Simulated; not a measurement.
# CO on a two-dimensional sheet of WS₂: a line through a two-coordinate scan

Aim: follow the energy of CO on a two-dimensional sheet of WS₂ (12 atoms of substrate and one adsorbate in a 2 × 2 cell) along one coordinate, distance C13-O14, with the other held at height of the CO axis above the plane of S9 = 1.76 Å.

Computed with an electronic-structure code (DFT PBE+D3(BJ), scalar-relativistic, plane waves, PAW, unless a step's input says otherwise).

9 further runs of the same task are left out: 1 that didn't finish, 8 set aside as unsound or not needed. Runs told in other sessions of the task aren't counted.

## Step 1: The system as given

Symmetry: P1, No. 1, triclinic system. Conventional cell: a = 6.319 Å, b = 6.319 Å, c = 21.152 Å, α = 90.00°, β = 90.00°, γ = 120.00°. S (site symmetry 1) has 3 W at 2.41 Å in its first shell of neighbours. W (site symmetry 1) has 6 S at 2.41 Å in its first shell of neighbours. Only part of the 14 independent sites is listed.

Coordinates:

```xyz
14
Lattice="6.3191 0.0000 0.0000 -3.1595 5.4725 0.0000 0.0000 0.0000 21.1521" Properties=species:S:1:pos:R:3 pbc="T T T"
S     0.0000    1.8242    4.0000
S    -1.5798    4.5604    4.0000
S     3.1595    1.8242    4.0000
S     1.5798    4.5604    4.0000
W     1.5798    0.9121    5.5761
W     0.0000    3.6483    5.5761
W     4.7393    0.9121    5.5761
W     3.1595    3.6483    5.5761
S     0.0000    1.8242    7.1521
S    -1.5798    4.5604    7.1521
S     3.1595    1.8242    7.1521
S     1.5798    4.5604    7.1521
C     2.5895    4.5604    8.9121
O     3.7295    4.5604    8.9121
```

This is the geometry of the first run shown, built on a cell relaxed beforehand with the same method.

## Step 2: Plan of the line

Atoms count from 1 in the order of the input.

CO lies flat over one site of a rigid substrate while its bond length and height are varied.

- distance C13-O14: 8 values from 1.040 to 3.040 Å
- height of the CO axis above the plane of S9: 8 values from 0.80 to 3.60 Å

Nothing else is relaxed. Points are written as (first, second).

## Step 3: Point (1.140 Å, 1.76 Å)

A dipole layer in the vacuum cancels the field that periodic copies would set up if the slab's two faces differ.

The input, input.yaml:

```yaml
crystal:
  lattice:
    - [6.3190913775, 1.0e-10, 0.0]
    - [-3.1595456888, 5.4724936617, 0.0]
    - [0.0, 0.0, 21.1521285952]
  atoms:
    - { symbol: S, position: [0.1666666667, 0.3333333333, 0.1891062633] }
    - { symbol: S, position: [0.1666666667, 0.8333333333, 0.1891062633] }
    - { symbol: S, position: [0.6666666667, 0.3333333333, 0.1891062633] }
    - { symbol: S, position: [0.6666666667, 0.8333333333, 0.1891062633] }
    - { symbol: W, position: [0.3333333333, 0.1666666667, 0.2636171675] }
    - { symbol: W, position: [0.3333333333, 0.6666666667, 0.2636171675] }
    - { symbol: W, position: [0.8333333333, 0.1666666667, 0.2636171675] }
    - { symbol: W, position: [0.8333333333, 0.6666666667, 0.2636171675] }
    - { symbol: S, position: [0.1666666667, 0.3333333333, 0.3381280784] }
    - { symbol: S, position: [0.1666666667, 0.8333333333, 0.3381280784] }
    - { symbol: S, position: [0.6666666667, 0.3333333333, 0.3381280784] }
    - { symbol: S, position: [0.6666666667, 0.8333333333, 0.3381280784] }
    - { symbol: C, position: [0.8264638248, 0.8333333333, 0.4213348342] }
    - { symbol: O, position: [1.0068695085, 0.8333333333, 0.4213348342] }
basis:
  ecutwfc: 420
kpoints:
  mp_grid: { grid: [6, 6, 1] }
hamiltonian:
  xc: pbe
  pseudopotentials: { kind: paw, paw: { folder: soft_1 } }
  dispersion: d3bj
scf:
  occupations: { method: gaussian, width: 0.05 }
output:
  forces: true
  eigenvalues: true
efield:
  axis: 3
  dipole_correction: true
  ramp_width: 0.04
```

The run is started by

```
> dft run input.yaml --threads 2 --pin off --max-ram 6144MiB --backend cpu --events-out ev --progress --plain --runs-dir out
```

The log of the run:

```text
Warning: RAYON_NUM_THREADS=2 ignored (pool sized by the plan → 2); use --threads N
Engine: dft, x86_64-unknown-linux-gnu
Pseudopotentials: kind: paw
Pseudopotential: S, paw, valence charge 6, recommended cutoff 420 eV (normal), <dir>
Pseudopotential: W, paw, valence charge 14, recommended cutoff 420 eV (normal), <dir>
Pseudopotential: C, paw, valence charge 4, recommended cutoff 420 eV (normal), <dir>
Pseudopotential: O, paw, valence charge 6, recommended cutoff 420 eV (normal), <dir>
Functional definition: PBE
  parameter kappa = 0.804
  parameter beta = 0.06672455060314922
  exchange = pbe_x(kappa = kappa, mu = beta*pi^2/3)
  correlation = pbe_c(beta = beta)
Crystal: 14 atoms, lattice volume = 731.466 Å³
Basis set: ecut = 420 eV, 14291 PW (Γ), exchange–correlation on 90×90×288 points (8 copies of the dense FFT grid, shifted against one another)
Bands: 71, of which v1, the nominal top of the filled ones, is band 57 counted from 1 (56 counted from 0)
Symmetry: 1 space group operations
Space group: P1 (ITA 1), of the structure as read, at distance tolerance 9.0e-5 Å
k-points: 20 of 36 (time reversal used)
Non-local potential: S, projectors of the file, l = 0: 2, l = 1: 2, l = 2: 1
Non-local potential: W, projectors of the file, l = 0: 3, l = 1: 2, l = 2: 2, l = 3: 1
Non-local potential: C, projectors of the file, l = 0: 2, l = 1: 2, l = 2: 1
Non-local potential: O, projectors of the file, l = 0: 2, l = 1: 2, l = 2: 1
PAW form: soft (Blöchl's): semilocal exchange-correlation on the pseudo side does not see the compensation charge
PAW one-centre angular grid: S, 110 points (default); XC on 64 Gauss nodes
PAW one-centre angular grid: W, 590 points (default); XC on 64 Gauss nodes
PAW one-centre angular grid: C, 110 points (default); XC on 64 Gauss nodes
PAW one-centre angular grid: O, 110 points (default); XC on 64 Gauss nodes
Initial density: superposition of atomic densities (neutral atoms: chi_scale 0, normalization atom)
Initial wavefunctions: pseudopotential atomic-orbital guess
Functional: x = pbe(κ = 0.804, μ = 0.2195149727645171), c = pbe(β = 0.06672455060314922)
SCF iter   1: F=—  HF=-49590.221659 eV  |F-HF|=—  |Δ(HF+E_count)|=         —  Δρ=3.47e-2  dr2=8.23e0  ethr=3.10e-3  p=0.000 e·Å  D=7.18e-8 V/Å  ΔV_dip=-0.00 eV  dr2_dipole=9.91e-3  V_vac-E_F(+/−)=5.57/5.57 eV  ⟨swp⟩=9.1  Hψ=7705  notcnv=0
efield: sawtooth ramp at fractional position 0.7852 (placed from the atoms, in the widest stretch of the axis that holds none; the zero of the levels goes with the place), width 0.0400; the density the first Hamiltonian is built on has a dipole p = 0.000 e·Å; the dipole correction subtracts the counter field D = 7.18e-8 V/Å, which shifts the + side's vacuum level by -0.00 eV against the − side's; the planar-averaged density in the ramp window peaks in size at 5.4e-7 e/Å³
preconditioner: auto → Resta (q_TF=auto, 2.001 Å⁻¹)  ε∞=2.9  [insulator: Δε(μ)=1.166 eV  Ē_g=8.895 eV  σ=0.050 eV  W_gap=1.00  n_scr=84 (ndim 8)  ℏωp=12.3 eV  f_vac=0.646  D(μ)=0.00/eV (n_scr^D=0)  ε∞_Penn≈2.9  vacuum switching on, ρ_ref=5.7e-3 e/Å³]
SCF iter   2: F=—  HF=-49588.156064 eV  |F-HF|=—  |Δ(HF+E_count)|=    2.07e0  Δρ=1.52e-2  dr2=2.36e0  ethr=3.10e-3  p=-0.070 e·Å  D=-1.73e-2 V/Å  ΔV_dip=0.37 eV  dr2_dipole=2.90e-2  V_vac-E_F(+/−)=5.47/5.10 eV  ⟨swp⟩=3.0  Hψ=2721  notcnv=0  defer=150
SCF iter   3: F=—  HF=-49587.854327 eV  |F-HF|=—  |Δ(HF+E_count)|=   3.02e-1  Δρ=9.74e-3  dr2=9.02e-1  ethr=2.07e-3  p=0.024 e·Å  D=5.96e-3 V/Å  ΔV_dip=-0.13 eV  dr2_dipole=4.29e-2  V_vac-E_F(+/−)=4.66/4.79 eV  ⟨swp⟩=3.0  Hψ=2682  notcnv=0  defer=143
SCF iter   4: F=—  HF=-49587.724482 eV  |F-HF|=—  |Δ(HF+E_count)|=   1.30e-1  Δρ=2.84e-3  dr2=1.53e-1  ethr=7.91e-4  p=-0.056 e·Å  D=-1.39e-2 V/Å  ΔV_dip=0.29 eV  dr2_dipole=3.14e-2  V_vac-E_F(+/−)=4.71/4.42 eV  ⟨swp⟩=3.0  Hψ=2698  notcnv=0  defer=146
SCF iter   5: F=—  HF=-49587.713715 eV  |F-HF|=—  |Δ(HF+E_count)|=   1.08e-2  Δρ=1.57e-3  dr2=4.52e-2  ethr=1.34e-4  p=0.006 e·Å  D=1.47e-3 V/Å  ΔV_dip=-0.03 eV  dr2_dipole=8.93e-3  V_vac-E_F(+/−)=4.55/4.58 eV  ⟨swp⟩=3.0  Hψ=2089  notcnv=0  defer=146
SCF iter   6: F=—  HF=-49587.710910 eV  |F-HF|=—  |Δ(HF+E_count)|=   2.80e-3  Δρ=7.65e-4  dr2=6.05e-3  ethr=3.97e-5  p=-0.012 e·Å  D=-3.00e-3 V/Å  ΔV_dip=0.06 eV  dr2_dipole=5.38e-4  V_vac-E_F(+/−)=4.55/4.48 eV  ⟨swp⟩=1.9  Hψ=1675  notcnv=0  defer=140
SCF iter   7: F=—  HF=-49587.710425 eV  |F-HF|=—  |Δ(HF+E_count)|=   4.85e-4  Δρ=2.01e-4  dr2=5.03e-4  ethr=5.31e-6  p=-0.016 e·Å  D=-3.92e-3 V/Å  ΔV_dip=0.08 eV  dr2_dipole=3.84e-5  V_vac-E_F(+/−)=4.54/4.46 eV  ⟨swp⟩=2.0  Hψ=2116  notcnv=0  defer=140
SCF iter   8: F=—  HF=-49587.710564 eV  |F-HF|=—  |Δ(HF+E_count)|=   1.39e-4  Δρ=1.03e-4  dr2=1.46e-4  ethr=4.41e-7  p=-0.018 e·Å  D=-4.36e-3 V/Å  ΔV_dip=0.09 eV  dr2_dipole=1.64e-7  V_vac-E_F(+/−)=4.53/4.44 eV  ⟨swp⟩=2.0  Hψ=1929  notcnv=0  defer=140
SCF iter   9: F=—  HF=-49587.710574 eV  |F-HF|=—  |Δ(HF+E_count)|=   1.07e-5  Δρ=5.60e-5  dr2=6.09e-5  ethr=1.28e-7  p=-0.018 e·Å  D=-4.48e-3 V/Å  ΔV_dip=0.09 eV  dr2_dipole=2.91e-7  V_vac-E_F(+/−)=4.53/4.43 eV  ⟨swp⟩=2.2  Hψ=1905  notcnv=0  defer=140
SCF iter  10: F=—  HF=-49587.710462 eV  |F-HF|=—  |Δ(HF+E_count)|=   1.13e-4  Δρ=1.63e-5  dr2=2.43e-6  ethr=5.34e-8  p=-0.018 e·Å  D=-4.52e-3 V/Å  ΔV_dip=0.10 eV  dr2_dipole=2.30e-8  V_vac-E_F(+/−)=4.53/4.43 eV  ⟨swp⟩=2.2  Hψ=1865  notcnv=0  defer=140
SCF iter  11: F=—  HF=-49587.710462 eV  |F-HF|=—  |Δ(HF+E_count)|=   1.50e-7  Δρ=7.63e-6  dr2=3.61e-7  ethr=2.13e-9  p=-0.018 e·Å  D=-4.54e-3 V/Å  ΔV_dip=0.10 eV  dr2_dipole=4.08e-9  V_vac-E_F(+/−)=4.53/4.43 eV  ⟨swp⟩=2.2  Hψ=2094  notcnv=0  defer=140
SCF iter  12: F=-49587.710462 eV  HF=-49587.710462 eV  |F-HF|=2.93e-8  |Δ(HF+E_count)|=   1.44e-7  Δρ=2.54e-6  dr2=6.57e-8  ethr=8.77e-11  p=-0.018 e·Å  D=-4.55e-3 V/Å  ΔV_dip=0.10 eV  dr2_dipole=1.17e-10  V_vac-E_F(+/−)=4.53/4.43 eV  ⟨swp⟩=18.5  Hψ=7985  notcnv=0
SCF 1 converged in 12 iterations: F = -49587.710462 eV  dr2 = 6.57e-8
SCF converged after 12 iterations
Free energy (F): -49587.710462 eV
Harris-Foulkes:  -49587.710462 eV  (|F-HF|=2.93e-8)
Internal energy: -49587.710462 eV  (E = F + TS)
E sigma→0 (E₀):  -49587.710462 eV
Fermi energy:    0.714023 eV
Dipole field:    D = -0.004543 V/Å  (p = -0.018366 e·Å, saw-weighted, corrected)
Work function:   Φ+ = 4.5259 eV   Φ− = 4.4298 eV
Levels:          The Fermi level and band energies are counted from a zero that moves with the ramp; work functions are not
--- Per-component energies (eV) ---
  E_band       = -2065.128024
  E_kinetic    = 2793.827843
  E_local      = -74869.616062  (includes V_loc(G=0)·N_el)
  E_nonlocal   = 256.130122
  E_hartree    = 36134.475887
  E_xc         = -1901.330943
  E_vxc        = -1737.356411  (∫ρ·V_xc dr)
  E_paw        = -39441.987842  (= ΣΔE_a)
  E_vpaw       = -776.754930  (= ΣTr[D̂ρ^β])
  E_aug_tail   = 0.001400  (compensation charges beyond the density's cutoff)
  E_efield     = 0.000042  (sawtooth field / dipole correction)
  E_vefield    = -0.304133  (∫n·V_field dr)
  E_ewald      = 27444.829376
  E_disp       = -4.040286  (pairwise vdW)
  E_smearing   = -0.000000  (= −TS)
  E_closure    = 0.000000  (closes the sum)
  Σ components = -49587.710462   (vs F -49587.710462, Δ=0.00e0)
--- Forces (eV/Å), atoms counted from 1 ---
  atom   1  S     -0.03966677    -0.01763309     0.04481035
  atom   2  S      0.00286211    -0.06754115    -0.09903351
  atom   3  S      0.02402998    -0.00881526    -0.01215031
  atom   4  S      0.00984943    -0.02053339    -0.10416994
  atom   5  W     -0.01672561    -0.19963270    -0.10988357
  atom   6  W     -0.07320948     0.06377028    -0.81718002
  atom   7  W      0.13390848    -0.10919551    -0.18537193
  atom   8  W      0.08838577     0.38949980     0.07613714
  atom   9  S      0.00796122     0.07996881     0.10334208
  atom  10  S      2.31467565    -0.14216665    -3.57619238
  atom  11  S     -0.05702783    -0.10894196     0.08248710
  atom  12  S     -0.86195689     0.02076058    -2.07473661
  atom  13  C     -2.19037150    -0.04268606     3.48983625
  atom  14  O      0.65733073     0.16314636     3.18207811
  max |Σ_I F_I| component: 4.53e-5 eV/Å
--- Band table (eV; the first three rows and the last of 20) ---
  k-point 0: bands = ["-74.5470", "-74.5242", "-74.5168", "-74.4211", "-38.9972", "-38.9586", "-38.9453", "-38.8129", "-38.7617", "-38.7449", "-38.7076", "-38.6979", "-38.6862", "-38.6695", "-38.5889", "-38.5700", "-24.4337", "-15.5539", "-14.0972", "-13.8061", "-13.3748", "-13.2477", "-13.0723", "-13.0630", "-13.0189", "-9.8721", "-8.6782", "-7.5868", "-7.2625", "-7.1288", "-6.8365", "-6.5444", "-6.0267", "-5.7933", "-5.6318", "-5.5328", "-5.0380", "-4.6913", "-4.3492", "-4.0519", "-4.0150", "-3.9712", "-3.4150", "-3.4132", "-2.8191", "-2.7959", "-2.4059", "-2.2144", "-2.1894", "-1.9250", "-1.9143", "-1.8517", "-1.7525", "-1.5542", "-1.4057", "-1.1981", "0.2340", "1.7845", "1.9816", "2.3032", "2.3745", "2.3911", "2.4059", "2.4329", "2.4639", "2.7911", "2.8391", "2.9556", "3.3148", "3.4208", "3.6550"]
  k-point 1: bands = ["-74.5466", "-74.5239", "-74.5174", "-74.4212", "-38.9832", "-38.9399", "-38.9299", "-38.8095", "-38.7630", "-38.7466", "-38.7113", "-38.7076", "-38.6946", "-38.6730", "-38.6087", "-38.5760", "-24.4336", "-15.4424", "-14.0879", "-13.7953", "-13.5241", "-13.2562", "-13.1456", "-13.0720", "-13.0133", "-9.8667", "-8.6337", "-7.4679", "-7.1217", "-6.9754", "-6.7151", "-6.4673", "-5.9991", "-5.7700", "-5.6250", "-5.4730", "-4.9952", "-4.6666", "-4.3615", "-4.0586", "-3.9854", "-3.9062", "-3.7154", "-3.3031", "-3.0128", "-2.7606", "-2.5591", "-2.5021", "-2.4067", "-2.3296", "-2.1808", "-1.9462", "-1.8044", "-1.3955", "-1.2422", "-1.1708", "0.1244", "1.7484", "1.9367", "2.2141", "2.2336", "2.2528", "2.2926", "2.3385", "2.5086", "2.5622", "2.8195", "2.9033", "3.3424", "3.4233", "3.6222"]
  k-point 2: bands = ["-74.5458", "-74.5229", "-74.5190", "-74.4214", "-38.9527", "-38.8989", "-38.8784", "-38.8017", "-38.7694", "-38.7498", "-38.7434", "-38.7371", "-38.6933", "-38.6838", "-38.6544", "-38.5861", "-24.4335", "-15.1312", "-14.1774", "-13.8492", "-13.7056", "-13.3240", "-13.2700", "-13.0711", "-13.0002", "-9.8557", "-8.5424", "-7.3057", "-6.7951", "-6.5957", "-6.3318", "-6.2591", "-5.9275", "-5.8060", "-5.6311", "-5.1178", "-4.8851", "-4.6608", "-4.4651", "-4.3753", "-4.0736", "-4.0045", "-3.6758", "-3.5199", "-3.3941", "-3.2952", "-3.0018", "-2.8042", "-2.6365", "-2.3608", "-2.2294", "-2.1499", "-1.8674", "-1.3720", "-1.2012", "-1.1620", "-0.2203", "1.5524", "1.6914", "1.9524", "2.0007", "2.0473", "2.1272", "2.2683", "2.3657", "2.7395", "2.8512", "2.8873", "3.0645", "3.2871", "3.3592"]
  k-point 19: bands = ["-74.5447", "-74.5261", "-74.5168", "-74.4215", "-38.9162", "-38.8874", "-38.8229", "-38.8046", "-38.7888", "-38.7802", "-38.7709", "-38.7413", "-38.7149", "-38.6644", "-38.6439", "-38.6164", "-24.4334", "-14.7780", "-14.5811", "-13.8183", "-13.6446", "-13.3507", "-13.3339", "-13.0534", "-13.0402", "-9.9484", "-8.2960", "-7.3339", "-6.5189", "-6.3446", "-6.2171", "-6.0026", "-5.8717", "-5.8541", "-5.5880", "-5.0975", "-4.9988", "-4.6400", "-4.5501", "-4.3828", "-4.2607", "-4.1081", "-3.9791", "-3.8979", "-3.3785", "-3.2821", "-3.2331", "-2.5971", "-2.5437", "-2.5147", "-2.4134", "-2.0491", "-1.6440", "-1.5086", "-1.2142", "-1.2088", "-0.8102", "1.3804", "1.6702", "1.8529", "1.8924", "1.9449", "2.1165", "2.3845", "2.5364", "2.6901", "2.8157", "2.8226", "3.0068", "3.2866", "3.3975"]
```

Wall time 29 s (2 threads of Intel Xeon 6975P-C (Granite Rapids), shared host); peak memory 1.4 GiB.

This gives gap on the mesh 0.96 eV; ionisation potential 5.01 eV (top face), 4.91 eV (bottom face); electron affinity 4.04 eV (top face), 3.95 eV (bottom face); dipole along +c -0.018 e·Å per cell.

## Step 4: Point (1.309 Å, 1.76 Å)

Changes to input.yaml since step 3:

```diff
@@ -18,4 +18,4 @@
     - { symbol: S, position: [0.6666666667, 0.8333333333, 0.3381280784] }
-    - { symbol: C, position: [0.8264638248, 0.8333333333, 0.4213348342] }
-    - { symbol: O, position: [1.0068695085, 0.8333333333, 0.4213348342] }
+    - { symbol: C, position: [0.8130916492, 0.8333333333, 0.4213348342] }
+    - { symbol: O, position: [1.0202416842, 0.8333333333, 0.4213348342] }
 basis:
```

The run is started by

```
> dft run input.yaml --threads 2 --pin off --max-ram 6144MiB --backend cpu --events-out ev --progress --plain --runs-dir out
```

The log of the run (excerpt; [...] marks lines left out):

```text
[...]
SCF converged after 14 iterations
Free energy (F): -49586.974104 eV
[...]
E sigma→0 (E₀):  -49586.974104 eV
Fermi energy:    0.527194 eV
Dipole field:    D = -0.024524 V/Å  (p = -0.099133 e·Å, saw-weighted, corrected)
Work function:   Φ+ = 4.9772 eV   Φ− = 4.4585 eV
Levels:          The Fermi level and band energies are counted from a zero that moves with the ramp; work functions are not
[...]
--- Forces (eV/Å), atoms counted from 1 ---
  atom   1  S     -0.05231191    -0.00574347     0.03379025
  atom   2  S      0.00186421    -0.08740270    -0.13654654
  atom   3  S      0.02261333    -0.01312644    -0.02079008
  atom   4  S      0.01337050    -0.02845422    -0.08596652
  atom   5  W     -0.01444367    -0.28117108    -0.10939900
  atom   6  W     -0.15852651     0.01523229    -0.83568898
  atom   7  W      0.20440418    -0.02641174    -0.22422830
  atom   8  W      0.24116831     0.45142746     0.08812824
[...]
--- Band table (eV; the first three rows and the last of 20) ---
[...]
```

Run time: 31 s. Hardware: 2 threads of Intel Xeon 6975P-C (Granite Rapids), shared host; peak memory 1.4 GiB.

This gives gap on the mesh 0.50 eV (a mesh can miss band crossings, so it may be none); dipole along +c -0.099 e·Å per cell.

## Step 5: Point (1.571 Å, 1.76 Å)

Changes to input.yaml since step 4:

```diff
@@ -18,4 +18,4 @@
     - { symbol: S, position: [0.6666666667, 0.8333333333, 0.3381280784] }
-    - { symbol: C, position: [0.8130916492, 0.8333333333, 0.4213348342] }
-    - { symbol: O, position: [1.0202416842, 0.8333333333, 0.4213348342] }
+    - { symbol: C, position: [0.7923608206, 0.8333333333, 0.4213348342] }
+    - { symbol: O, position: [1.0409725127, 0.8333333333, 0.4213348342] }
 basis:
```

The run is started by

```
> dft run input.yaml --threads 2 --pin off --max-ram 6144MiB --backend cpu --events-out ev --progress --plain --runs-dir out
```

The log of the run (excerpt; [...] marks lines left out):

```text
Warning: RAYON_NUM_THREADS=2 ignored (pool sized by the plan → 2); use --threads N
[...]
[... 6 set-up lines as earlier in the session ...]
[...]
Crystal: 14 atoms, lattice volume = 731.466 Å³
Basis set: ecut = 420 eV, 14291 PW (Γ), exchange–correlation on 90×90×288 points (8 copies of the dense FFT grid, shifted against one another)
Bands: 71, of which v1, the nominal top of the filled ones, is band 57 counted from 1 (56 counted from 0)
[... 2 set-up lines as earlier in the session ...]
[...]
SCF converged after 16 iterations
Free energy (F): -49584.786516 eV
[...]
E sigma→0 (E₀):  -49584.781561 eV
Entropy (-TS):   -0.009910 eV (-0.708 meV/atom)
Fermi energy:    0.142342 eV
Dipole field:    D = -0.052437 V/Å  (p = -0.211969 e·Å, saw-weighted, corrected)
Work function:   Φ+ = 5.7248 eV   Φ− = 4.6157 eV
Levels:          The Fermi level and band energies are counted from a zero that moves with the ramp; work functions are not
[...]
--- Forces (eV/Å), atoms counted from 1 ---
  atom   1  S     -0.04768278     0.04355809    -0.01529345
  atom   2  S     -0.01905246    -0.09577630    -0.20793768
  atom   3  S      0.01547354    -0.02501519    -0.03941167
  atom   4  S      0.02230139    -0.04047400    -0.06813207
  atom   5  W      0.03354609    -0.39268525     0.00300713
  atom   6  W     -0.29117518    -0.08410891    -0.56136517
  atom   7  W      0.21372576     0.12983648    -0.29137835
  atom   8  W      0.47549997     0.54709568     0.11887888
[...]
--- Band table (eV; the first three rows and the last of 20) ---
[...]
```

Run time: 28 s. Hardware: 2 threads of Intel Xeon 6975P-C (Granite Rapids), shared host; peak memory 1.4 GiB.

This gives work function 5.72 eV (top face), 4.62 eV (bottom face); dipole along +c -0.212 e·Å per cell.

## Step 6: Grid point (1.885 Å, 1.76 Å)

Changes to input.yaml since step 5:

```diff
@@ -18,4 +18,4 @@
     - { symbol: S, position: [0.6666666667, 0.8333333333, 0.3381280784] }
-    - { symbol: C, position: [0.7923608206, 0.8333333333, 0.4213348342] }
-    - { symbol: O, position: [1.0409725127, 0.8333333333, 0.4213348342] }
+    - { symbol: C, position: [0.7675154765, 0.8333333333, 0.4213348342] }
+    - { symbol: O, position: [1.0658178569, 0.8333333333, 0.4213348342] }
 basis:
```

The run is started by

```
> dft run input.yaml --threads 2 --pin off --max-ram 6144MiB --backend cpu --events-out ev --progress --plain --runs-dir out
```

The log of the run (excerpt; [...] marks lines left out):

```text
[...]
SCF converged after 19 iterations
Free energy (F): -49583.209188 eV
[...]
E sigma→0 (E₀):  -49583.202696 eV
Entropy (-TS):   -0.012984 eV (-0.927 meV/atom)
Fermi energy:    -0.126764 eV
Dipole field:    D = -0.074382 V/Å  (p = -0.300678 e·Å, saw-weighted, corrected)
Work function:   Φ+ = 6.2657 eV   Φ− = 4.6924 eV
Levels:          The Fermi level and band energies are counted from a zero that moves with the ramp; work functions are not
[...]
--- Forces (eV/Å), atoms counted from 1 ---
  atom   1  S     -0.01114272     0.08972015    -0.06785331
  atom   2  S     -0.03743133    -0.06201853    -0.24870720
  atom   3  S      0.02476936    -0.00584413    -0.05022081
  atom   4  S      0.01700864    -0.04547035    -0.04448997
  atom   5  W      0.06240855    -0.37044702     0.11808173
  atom   6  W     -0.41707509    -0.24652008    -0.17919253
  atom   7  W      0.12454149     0.34125031    -0.35491975
  atom   8  W      0.61039573     0.34719585     0.02212725
[...]
--- Band table (eV; the first three rows and the last of 20) ---
[...]
```

It took 34 s on 2 threads of Intel Xeon 6975P-C (Granite Rapids), shared host; peak memory 1.4 GiB.

From the log: work function 6.27 eV (top face), 4.69 eV (bottom face); dipole along +c -0.301 e·Å per cell.

(Part 1 of 2 ends here.)
